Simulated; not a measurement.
# TiH₂ (singlet): trial inputs and their diagnosis at distance Ti1–H2 = 2.595 Å

3 inputs are run for TiH₂ (singlet) as typed; the log has to tell whether the result can be used and what must change.

Computed with an electronic-structure code, Gaussian basis. Level: the settings change from run to run.

32 further runs of the same task are left out: 9 for a known fault of the program, 19 that didn't finish, 4 set aside as unsound or not needed.

### Step 1. What is computed

The geometry derives from a PBE0/def2-TZVP stationary point (not a proven minimum). One bond is set to the value named and the two fragments are kept rigid.

3 atoms, charge 0, spin multiplicity 1.

Atoms are counted from 1 here; the program's logs count them from 0.

Bond lengths: Ti1–H3 1.847 Å.

Geometry (Å):

```xyz
3
H2Ti
Ti    0.0000    0.0000    0.2492
H     0.0000    0.0000   -2.3458
H     0.0000    0.0000    2.0966
```

### Step 2. Input 1

File in.yaml:

```yaml
crystal:
  periodic: [false, false, false]
  atoms:
    - {symbol: Ti, position_ang: [0.000000, 0.000000, 0.249200]}
    - {symbol: H, position_ang: [0.000000, 0.000000, -2.345800]}
    - {symbol: H, position_ang: [0.000000, 0.000000, 2.096600]}
basis:
  gaussian: {orbitals: 6-31G}
hamiltonian: {pseudopotentials: {relativity: none}}
correlation: {method: sc_nevpt2, electrons: outside_noble_gas, active_space: {window: {electrons: 6, orbitals: 6}}}
frozen_core: true
output: {forces: true}
```

Command:

```
> dft run in.yaml --threads 1 --pin off --events-out ev --progress --plain --max-ram 2393MiB
```

What it wrote:

```text
Error: YAML parse error: error: line 11 column 1: unknown field `frozen_core`, expected one of crystal, accuracy, basis, kpoints, hamiltonian, magnetization, projection, total_charge, correlation, batch, efield, external_charges, scf, relax, neb, saddle, md, ramp, phonons, dielectric, real_time, elastic, magnetic_configurations, gw, evaluate, workflow, output, checkpoint, execution
  --> <input>:11:1
   |
 9 | hamiltonian: {pseudopotentials: {relativity: none}}
10 | correlation: {method: sc_nevpt2, electrons: outside_noble_gas, ac…
11 | frozen_core: true
   | ^ unknown field `frozen_core`, expected one of crystal, accuracy, basis, kpoints, hamiltonian, magnetization, projection, total_charge, correlation, batch, efield, external_charges, scf, relax, neb, saddle, md, ramp, phonons, dielectric, real_time, elastic, magnetic_configurations, gw, evaluate, workflow, output, checkpoint, execution
12 | output: {forces: true}
   |
```

It took 0.03 s on 1 thread of Arm Neoverse N1, shared host.

What is wrong: The run was refused. The input holds a key that the program doesn't read here. To mend it, remove it or spell it as the reference does.

### Step 3. Input 2

File in.yaml:

```yaml
crystal:
  periodic: [false, false, false]
  atoms:
    - {symbol: Ti, position_ang: [0.000000, 0.000000, 0.249200]}
    - {symbol: H, position_ang: [0.000000, 0.000000, -2.345800]}
    - {symbol: H, position_ang: [0.000000, 0.000000, 2.096600]}
basis:
  gaussian: {orbitals: def2-TZVP, fitting: {mean_field: def2-universal-jkfit}, point_charges: [{charge: 1.00, position_ang: [3.858, 0.274, 0.417]}]}
magnetization: {spin_polarized: false}
correlation: {method: mp2, frozen_orbitals: {Ti: 9}}
accuracy: high
```

Launched as before.

What it wrote:

```text
Functional definition: HF
  name "HF"
  cite "Fock, Z. Phys. 61, 126 (1930) doi:10.1007/BF01340294"
  parent pbe
  exchange = exact_x
  correlation = 0
Error: "frozen_orbitals" has no count for H
```

It took 0.06 s on 1 thread of Arm Neoverse N1, shared host.

What is wrong: The run was refused. The frozen-orbital counts are incomplete or too large. To mend it, leave frozen_orbitals out, or give each element a count that its core has.

### Step 4. Input 3

File in.yaml:

```yaml
crystal:
  periodic: [false, false, false]
  atoms:
    - {symbol: Ti, position_ang: [0.000000, 0.000000, 0.249200]}
    - {symbol: H, position_ang: [0.000000, 0.000000, -2.345800]}
    - {symbol: H, position_ang: [0.000000, 0.000000, 2.096600]}
basis:
  gaussian: {orbitals: cc-pVDZ}
correlation: {method: sc_nevpt2, electrons: valence, active_space: {window: {electrons: 2, orbitals: 2}, places: [1, 2]}}
scf: {lower_state_search: off}
```

Launched as before.

What it wrote:

```text
Error: invalid value for `correlation.active_space`: name one of window, places and ras
```

It took 0.03 s on 1 thread of Arm Neoverse N1, shared host.

Diagnosis: The run was refused. The active space is defined twice. Cure: keep one definition.

### Step 5. Summary

```csv
input,level,ended,cause,time
1,"NEVPT2(6,6)/6-31G",refused,the input holds a key that the program doesn't read here,0.03 s
2,MP2 on RHF/def2-TZVP,refused,the frozen-orbital counts are incomplete or too large,0.06 s
3,"NEVPT2(2,2)/cc-pVDZ",refused,the active space is defined twice,0.03 s
```

3 refused.
